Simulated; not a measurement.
# C₂H₆BN: a spread of methods and bases

Aim: run C₂H₆BN under a spread of inputs, and see what each costs and gives.

The runs use an electronic-structure code, Gaussian basis; the settings change from run to run.

### Step 1. The relaxed structure

The structure was relaxed beforehand with PBE0-D4 in a triple-zeta def2 set.

SMILES `CN1BC1`, 10 atoms, charge 0, spin multiplicity 1.

Atoms are counted from 1 here; the program's logs count them from 0.

Bond lengths: C1–N2 1.421 Å, C1–H5 1.095 Å, C1–H6 1.095 Å, C1–H7 1.092 Å, N2–B3 1.340 Å, N2–C4 1.465 Å, B3–C4 1.563 Å, B3–H8 1.184 Å, C4–H9 1.092 Å, C4–H10 1.092 Å. Angles: N2–C1–H5 110.8°, N2–C1–H6 110.8°, N2–C1–H7 109.9°, H5–C1–H6 107.8°, H5–C1–H7 108.7°, H6–C1–H7 108.7°, C1–N2–B3 158.4°, C1–N2–C4 134.1°, B3–N2–C4 67.6°, N2–B3–C4 60.0°, N2–B3–H8 144.8°, C4–B3–H8 155.2°, N2–C4–B3 52.4°, N2–C4–H9 116.4°, N2–C4–H10 116.4°, B3–C4–H9 121.8°, B3–C4–H10 121.8°, H9–C4–H10 113.3°.

Geometry (Å):

```mol
C2H6BN
  3D, bonds by distance, orders not assigned

 10 10  0  0  0  0  0  0  0  0999 V2000
   -0.4499    1.2461    0.4107 C   0  0
   -0.1269    0.0040   -0.1997 N   0  0
   -0.1510   -0.9816   -1.1071 B   0  0
    0.7552   -1.1085    0.1598 C   0  0
   -0.8862    1.0902    1.4031 H   0  0
    0.4456    1.8648    0.5315 H   0  0
   -1.1689    1.7873   -0.2070 H   0  0
   -0.6188   -1.3393   -2.1342 H   0  0
    0.4561   -1.7054    1.0235 H   0  0
    1.8279   -0.9088    0.1225 H   0  0
  1  2  8  0
  2  3  8  0
  3  4  8  0
  1  5  8  0
  1  6  8  0
  1  7  8  0
  3  8  8  0
  4  9  8  0
  4 10  8  0
  2  4  8  0
M  END
```

### Step 2. RPBE/6-31++G**

This run has charge +1, multiplicity 2, atoms shaken by 0.15 Å, D4 dispersion, high accuracy, the search for lower states set to light.

File in.yaml:

```yaml
crystal:
  periodic: [false, false, false]
  atoms:
    - {symbol: C, position_ang: [-0.313184, 1.109681, 0.412511]}
    - {symbol: N, position_ang: [-0.138579, 0.033053, -0.214724]}
    - {symbol: B, position_ang: [-0.222674, -0.873231, -1.091458]}
    - {symbol: C, position_ang: [1.136540, -0.971191, 0.455178]}
    - {symbol: H, position_ang: [-1.122139, 0.925067, 1.536450]}
    - {symbol: H, position_ang: [0.497416, 1.950561, 0.526805]}
    - {symbol: H, position_ang: [-1.235247, 2.022006, -0.314400]}
    - {symbol: H, position_ang: [-0.371078, -1.239227, -2.327129]}
    - {symbol: H, position_ang: [0.610139, -1.462531, 1.207252]}
    - {symbol: H, position_ang: [2.006123, -0.953176, 0.014458]}
basis:
  gaussian: {orbitals: "6-31++G**"}
total_charge: 1
magnetization: {spin_polarized: true, initial_magnetization: 1}
hamiltonian: {xc: {name: RPBE}, dispersion: d4}
accuracy: high
scf: {lower_state_search: light}
output: {forces: true}
```

Run with:

```
$ dft run in.yaml --threads 2 --pin off --events-out ev --progress --plain --max-ram 4352MiB
```

The program printed, cut to the lines that bear on the results:

```text
Functional definition: RPBE
  name "RPBE"
  cite "Hammer, Hansen & Nørskov, Phys. Rev. B 59, 7413 (1999) doi:10.1103/PhysRevB.59.7413"
  cite "Perdew, Burke & Ernzerhof, Phys. Rev. Lett. 77, 3865 (1996) doi:10.1103/PhysRevLett.77.3865"
[...]
2462 factors; integrals over basis functions are off by at most 3.5e-9 eV
[...]
mean field -4324.72088532 eV, -158.9305611343 hartree, gradient 5.5e-8 eV, S^2 0.755397; 1 other end points of the search recorded, 0 dependent functions left out
[...]
reference -4324.72089483 eV, -158.9305614838 hartree; 15, 14 occupied and 97, 98 virtual orbitals, 2462 factors
Total energy: -4325.33324806 eV, -158.9530650498 hartree
Atom 0 at    -0.313184     1.109681     0.412511 Å, force    -5.301257    10.018552     5.514816 eV/Å
Atom 1 at    -0.138579     0.033053    -0.214724 Å, force     2.759083    -3.843038    -1.607855 eV/Å
Atom 2 at    -0.222674    -0.873231    -1.091458 Å, force     0.162899    -2.604482    -4.363054 eV/Å
Atom 3 at     1.136540    -0.971191     0.455178 Å, force    -6.752152     1.005487    -0.286583 eV/Å
Atom 4 at    -1.122139     0.925067     1.536450 Å, force     2.506937     0.789710    -2.840647 eV/Å
Atom 5 at     0.497416     1.950561     0.526805 Å, force    -0.860186    -1.978259     0.154346 eV/Å
Atom 6 at    -1.235247     2.022006    -0.314400 Å, force     2.085695    -2.651814     1.622714 eV/Å
Atom 7 at    -0.371078    -1.239227    -2.327129 Å, force     0.249179     0.083441     2.256020 eV/Å
Atom 8 at     0.610139    -1.462531     1.207252 Å, force    -0.089021    -1.047546     1.834685 eV/Å
Atom 9 at     2.006123    -0.953176     0.014458 Å, force     5.238824     0.227949    -2.284442 eV/Å
Dipole moment:     0.077403    -0.141421    -0.089256 e Å
```

It took 10 s on 2 threads of Arm Neoverse V2, shared host.

Largest force 12.605 eV/Å, ⟨S²⟩ 0.755.

### Step 3. wPBEh/def2-TZVPD

This run has unrestricted orbitals, atoms shaken by 0.08 Å, density fitting with def2-universal-jkfit.

File in.yaml:

```yaml
crystal:
  periodic: [false, false, false]
  atoms:
    - {symbol: C, position_ang: [-0.442795, 1.328627, 0.454016]}
    - {symbol: N, position_ang: [-0.180662, 0.113702, -0.219215]}
    - {symbol: B, position_ang: [-0.246947, -0.912664, -1.021560]}
    - {symbol: C, position_ang: [0.880480, -1.126214, 0.065821]}
    - {symbol: H, position_ang: [-0.882377, 0.988353, 1.418480]}
    - {symbol: H, position_ang: [0.554670, 1.918816, 0.544550]}
    - {symbol: H, position_ang: [-1.293274, 1.902789, -0.242316]}
    - {symbol: H, position_ang: [-0.671950, -1.417802, -2.115268]}
    - {symbol: H, position_ang: [0.432378, -1.672368, 1.098758]}
    - {symbol: H, position_ang: [1.831093, -0.969309, 0.273232]}
basis:
  gaussian: {orbitals: def2-TZVPD, fitting: {mean_field: def2-universal-jkfit}}
magnetization: {spin_polarized: true, initial_magnetization: 0}
hamiltonian: {xc: {name: wPBEh}}
output: {forces: true}
```

Same command.

The program printed, cut to the lines that bear on the results:

```text
Functional definition: wPBEh
  name "wPBEh"
  cite "Heyd, Scuseria & Ernzerhof, J. Chem. Phys. 118, 8207 (2003) doi:10.1063/1.1564060"
  cite "Krukau, Vydrov, Izmaylov & Scuseria, J. Chem. Phys. 125, 224106 (2006) doi:10.1063/1.2404663"
  cite "Heyd & Scuseria, J. Chem. Phys. 120, 7274 (2004) doi:10.1063/1.1668634"
  cite "Ernzerhof & Perdew, J. Chem. Phys. 109, 3313 (1998) doi:10.1063/1.476928"
  cite "Perdew, Burke & Ernzerhof, Phys. Rev. Lett. 77, 3865 (1996) doi:10.1103/PhysRevLett.77.3865"
  parent pbe
[...]
410 factors; integrals over basis functions are off by at most 5.6e-1 eV
410 factors; integrals over basis functions are off by at most 2.1e-7 eV
[...]
mean field -4332.06572116 eV, -159.2004788730 hartree, gradient 4.3e-5 eV, S^2 0.000000; 0 other end points of the search recorded, 0 dependent functions left out
[...]
Atom 0 at    -0.442795     1.328627     0.454016 Å, force    -0.943606     0.799792    -1.490375 eV/Å
Atom 1 at    -0.180662     0.113702    -0.219215 Å, force     2.001626    -0.294248     0.832810 eV/Å
Atom 2 at    -0.246947    -0.912664    -1.021560 Å, force     0.776047    -2.180480    -2.819260 eV/Å
Atom 3 at     0.880480    -1.126214     0.065821 Å, force    -8.328988    -1.101821     2.649356 eV/Å
Atom 4 at    -0.882377     0.988353     1.418480 Å, force     0.296262     1.123416    -0.191105 eV/Å
Atom 5 at     0.554670     1.918816     0.544550 Å, force    -2.006047    -0.653239     0.082159 eV/Å
Atom 6 at    -1.293274     1.902789    -0.242316 Å, force     2.279173    -1.059253     2.096181 eV/Å
Atom 7 at    -0.671950    -1.417802    -2.115268 Å, force     0.202309     0.834519     1.582090 eV/Å
Atom 8 at     0.432378    -1.672368     1.098758 Å, force     1.158708     1.130188    -2.646551 eV/Å
Atom 9 at     1.831093    -0.969309     0.273232 Å, force     4.564515     1.401129    -0.095305 eV/Å
Dipole moment:    -0.016150     0.283489     0.193541 e Å
```

It took 7 s on 2 threads of Arm Neoverse V2, shared host.

Largest force 8.809 eV/Å, dipole 1.65 D, ⟨S²⟩ 0.000.

### Step 4. PBE0-DH/def2-mTZVPP

This run has density fitting with cc-pVTZ-jkfit, a grid of angular degree 23.

File in.yaml:

```yaml
crystal:
  periodic: [false, false, false]
  atoms:
    - {symbol: C, position_ang: [-0.449893, 1.246109, 0.410721]}
    - {symbol: N, position_ang: [-0.126916, 0.003990, -0.199673]}
    - {symbol: B, position_ang: [-0.151025, -0.981570, -1.107097]}
    - {symbol: C, position_ang: [0.755221, -1.108469, 0.159762]}
    - {symbol: H, position_ang: [-0.886180, 1.090194, 1.403068]}
    - {symbol: H, position_ang: [0.445646, 1.864815, 0.531475]}
    - {symbol: H, position_ang: [-1.168942, 1.787283, -0.207028]}
    - {symbol: H, position_ang: [-0.618794, -1.339329, -2.134242]}
    - {symbol: H, position_ang: [0.456128, -1.705397, 1.023512]}
    - {symbol: H, position_ang: [1.827855, -0.908825, 0.122502]}
basis:
  gaussian: {orbitals: def2-mTZVPP, fitting: {mean_field: cc-pVTZ-jkfit}, final_grid: {core_spheres: 8, valence_spheres: 7, degree: 23}}
hamiltonian: {xc: {name: PBE0-DH}}
```

The command is unchanged.

The program printed, cut to the lines that bear on the results:

```text
Functional definition: PBE0-DH
  name "PBE0-DH"
  cite "Brémond & Adamo, J. Chem. Phys. 135, 024106 (2011) doi:10.1063/1.3604569"
  cite "Perdew, Burke & Ernzerhof, Phys. Rev. Lett. 77, 3865 (1996) doi:10.1103/PhysRevLett.77.3865"
[...]
496 factors; integrals over basis functions are off by at most 2.7e-1 eV
[...]
mean field -4330.62313431 eV, -159.1474647842 hartree, gradient 1.8e-6 eV, S^2 0.000000; 0 other end points of the search recorded, 0 dependent functions left out
4 core orbitals not correlated: weight in the atoms' cores, before any rotation towards them, 1.000 or more for the frozen orbitals, at most 0.000 for the correlated occupied ones
reference -4330.62315398 eV, -159.1474655071 hartree; 11, 11 occupied and 96, 96 virtual orbitals, 496 factors
second order -19.08708766 eV of doubles, -0.00000000 eV of singles
Total energy: -4333.00903994 eV, -159.2351451989 hartree
```

Run time: 1.1 s. Hardware: 2 threads of Arm Neoverse V2, shared host.

### Step 5. CCSD(T)/def2-SVP

in.yaml: that of step 4 with these lines changed.

```diff
@@ -14,3 +14,4 @@
 basis:
-  gaussian: {orbitals: def2-mTZVPP, fitting: {mean_field: cc-pVTZ-jkfit}, final_grid: {core_spheres: 8, valence_spheres: 7, degree: 23}}
-hamiltonian: {xc: {name: PBE0-DH}}
+  gaussian: {orbitals: def2-SVP}
+hamiltonian: {xc: {name: HF}}
+correlation: {method: ccsd_t}
```

Same command.

The program printed, cut to the lines that bear on the results:

```text
Functional definition: HF
  name "HF"
  cite "Fock, Z. Phys. 61, 126 (1930) doi:10.1007/BF01340294"
  parent pbe
[...]
888 factors; integrals over basis functions are off by at most 1.4e-3 eV
[...]
mean field -4305.10139535 eV, -158.2095581766 hartree, gradient 1.6e-6 eV, S^2 0.000000; 0 other end points of the search recorded, 0 dependent functions left out
4 core orbitals not correlated: weight in the atoms' cores, before any rotation towards them, 1.000 or more for the frozen orbitals, at most 0.000 for the correlated occupied ones
reference -4305.10139535 eV, -158.2095581766 hartree; 11, 11 occupied and 71, 71 virtual orbitals, 888 factors
second order -14.44157490 eV of doubles, -0.00000000 eV of singles
cycle   1  -15.07519546 eV  change   -6.3e-1 eV  update   9.0e-2
[...]
cycle   9  -15.59210334 eV  change    5.0e-6 eV  update   1.3e-5
perturbative correction -0.50996263 eV, -0.0187407810 hartree
Total energy: -4321.20346133 eV, -158.8012981868 hartree
```

It took 3.3 s on 2 threads of Arm Neoverse V2, shared host.

T1 0.014.

### Step 6. wB97M-V/def2-TZVP

Set apart from the defaults: charge +1, multiplicity 2, a grid of angular degree 47, relativity set to none.

in.yaml: that of step 5 with these lines changed.

```diff
@@ -14,4 +14,5 @@
 basis:
-  gaussian: {orbitals: def2-SVP}
-hamiltonian: {xc: {name: HF}}
-correlation: {method: ccsd_t}
+  gaussian: {orbitals: def2-TZVP, final_grid: {core_spheres: 20, valence_spheres: 16, degree: 47}}
+total_charge: 1
+magnetization: {spin_polarized: true, initial_magnetization: 1}
+hamiltonian: {xc: {name: wB97M-V}, pseudopotentials: {relativity: none}}
```

Same command.

The program printed, cut to the lines that bear on the results:

```text
Functional definition: wB97M-V
  name "wB97M-V"
  cite "Mardirossian & Head-Gordon, J. Chem. Phys. 144, 214110 (2016) doi:10.1063/1.4952647"
  cite "Becke, J. Chem. Phys. 107, 8554 (1997) doi:10.1063/1.475007"
  cite "Vydrov & Van Voorhis, J. Chem. Phys. 133, 244103 (2010) doi:10.1063/1.3521275"
  # Of w^i u^j: cxij and so on, Table III.
[...]
  gx(w, u) = 1 - cx + cx01*u + cx10*w
  gss(w, u) = css00 + css04*u^4 + css10*w + css20*w^2 + css43*w^4*u^3
  gos(w, u) = cos00 + cos10*w + (cos20 + cos21*u)*w^2 + (cos60 + cos61*u)*w^6
[...]
      + integral(e_c_pw_mod_opposite_spin*gos(b97_w_opposite, b97_u_opposite)) + vv10(b, c)
948 factors; their error is unknown
280 factors; integrals over basis functions are off by at most 1.6e-5 eV
[...]
mean field -4327.09862079 eV, -159.0179413012 hartree, gradient 3.7e-5 eV, S^2 0.754416; 2 other end points of the search recorded, 0 dependent functions left out
reference -4327.09866882 eV, -159.0179430662 hartree; 15, 14 occupied and 145, 146 virtual orbitals, 948 factors
Total energy: -4327.09866882 eV, -159.0179430662 hartree
```

It took 30 s on 2 threads of Arm Neoverse V2, shared host; peak memory 0.61 GiB.

⟨S²⟩ 0.754.

[end of part 1 of 2]
